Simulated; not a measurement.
**AlB5N6: one candidate of a structure search**

Where does this trial cell of AlB5N6 go when cell and atoms are let free?

Program: an electronic-structure code. Level of theory: DFT PBE, scalar-relativistic, plane waves, PAW. These are calculated values, not measurements.

## Step 1: The starting structure

Symmetry: P-6m2, No. 187, hexagonal system. Conventional cell: a = 2.441 Å, b = 2.441 Å, c = 22.464 Å, α = 90.00°, β = 90.00°, γ = 120.00°. Al (site symmetry -6m2) has 3 N at 1.41 Å as nearest neighbours. Around B (site symmetry -6m2) lie 3 N at 1.41 Å. B (site symmetry 3m) is surrounded by 3 N at 1.41 Å. N (site symmetry 3m) is surrounded by 3 B at 1.41 Å. Around N (site symmetry -6m2) lie 3 Al at 1.41 Å. N (site symmetry -6m2) has 3 B at 1.41 Å as nearest neighbours.

As a file:

```cif
data_structure
_symmetry_space_group_name_H-M 'P-6m2'
_symmetry_Int_Tables_number 187
_cell_length_a 2.4410
_cell_length_b 2.4410
_cell_length_c 22.4644
_cell_angle_alpha 90.000
_cell_angle_beta 90.000
_cell_angle_gamma 120.000
_cell_volume 115.92
loop_
_atom_site_label
_atom_site_type_symbol
_atom_site_symmetry_multiplicity
_atom_site_Wyckoff_symbol
_atom_site_fract_x
_atom_site_fract_y
_atom_site_fract_z
_atom_site_occupancy
Al1 Al 1 f 0.66667 0.33333 0.50000 1
B1 B 1 c 0.33333 0.66667 0.00000 1
B2 B 2 h 0.33333 0.66667 0.33333 1
B3 B 2 i 0.66667 0.33333 0.16667 1
N1 N 2 h 0.33333 0.66667 0.16667 1
N2 N 1 d 0.33333 0.66667 0.50000 1
N3 N 1 e 0.66667 0.33333 0.00000 1
N4 N 2 i 0.66667 0.33333 0.33333 1
```

The start is an ordering of an alloy on its end members' structure types: elements ordered on the sites of the BN type, B/Al on B (P-6m2, No. 187).

## Step 2: The guess as it stands, on a coarse mesh

input.yaml reads:

```yaml
crystal:
  lattice:
    - [2.44099146, 0.0, 0.0]
    - [-1.22049573, 2.11396061, 0.0]
    - [0.0, 0.0, 22.46436366]
  atoms:
    - { symbol: Al, position: [0.66666667, 0.33333333, 0.5] }
    - { symbol: B, position: [0.33333333, 0.66666667, 0.0] }
    - { symbol: B, position: [0.33333333, 0.66666667, 0.33333333] }
    - { symbol: B, position: [0.33333333, 0.66666667, 0.66666667] }
    - { symbol: B, position: [0.66666667, 0.33333333, 0.16666667] }
    - { symbol: B, position: [0.66666667, 0.33333333, 0.83333333] }
    - { symbol: "N", position: [0.33333333, 0.66666667, 0.16666667] }
    - { symbol: "N", position: [0.33333333, 0.66666667, 0.5] }
    - { symbol: "N", position: [0.33333333, 0.66666667, 0.83333333] }
    - { symbol: "N", position: [0.66666667, 0.33333333, 0.0] }
    - { symbol: "N", position: [0.66666667, 0.33333333, 0.33333333] }
    - { symbol: "N", position: [0.66666667, 0.33333333, 0.66666667] }
basis:
  ecutwfc: 420
kpoints:
  mp_grid: { grid: [12, 12, 1] }
hamiltonian:
  xc: pbe
scf:
  occupations: { method: gaussian, width: 0.1 }
  lower_state_search: "off"
output:
  forces: true
  stress: true
  eigenvalues: true
```

On the command line:

```console
> dft run input.yaml --threads 1 --pin off --max-ram 2560MiB --backend cpu --events-out ev --progress --plain --runs-dir out
```

What it wrote, cut to the lines that bear on the results:

```text
[...]
SCF converged after 8 iterations
Free energy (F): -3624.468597 eV
[...]
E sigma→0 (E₀):  -3624.468597 eV
Fermi energy:    7.007097 eV
[...]
--- Forces (eV/Å), atoms counted from 1 ---
  atom   1  Al     0.00000000     0.00000000     0.00000000
  atom   2  B      0.00000000    -0.00000000    -0.00000000
  atom   3  B     -0.00000000    -0.00000000     0.01936121
  atom   4  B      0.00000000    -0.00000000    -0.01936121
  atom   5  B     -0.00000000     0.00000000     0.00002572
  atom   6  B     -0.00000000     0.00000000    -0.00002572
  atom   7  N      0.00000000    -0.00000000    -0.00008580
  atom   8  N      0.00000000     0.00000000     0.00000000
[...]
--- Stress (GPa, compression-positive) ---
       95.871532       0.000000      -0.000000
        0.000000      95.871532      -0.000000
       -0.000000      -0.000000       0.541196
  P = ⅓ Tr σ = 64.0948 GPa (640.948 kbar)
--- Band table (eV; the first three rows and the last of 19) ---
[...]
```

It took 16 s on 1 thread of Intel Xeon at 2.50GHz (Skylake/Cascade Lake), shared host; peak memory 0.37 GiB.

The probe gives pressure 64.1 GPa, largest force 0.02 eV/Å, gap on this mesh 3.09 eV. A cheap, loose relaxation comes first.

[end of part 1 of 4]
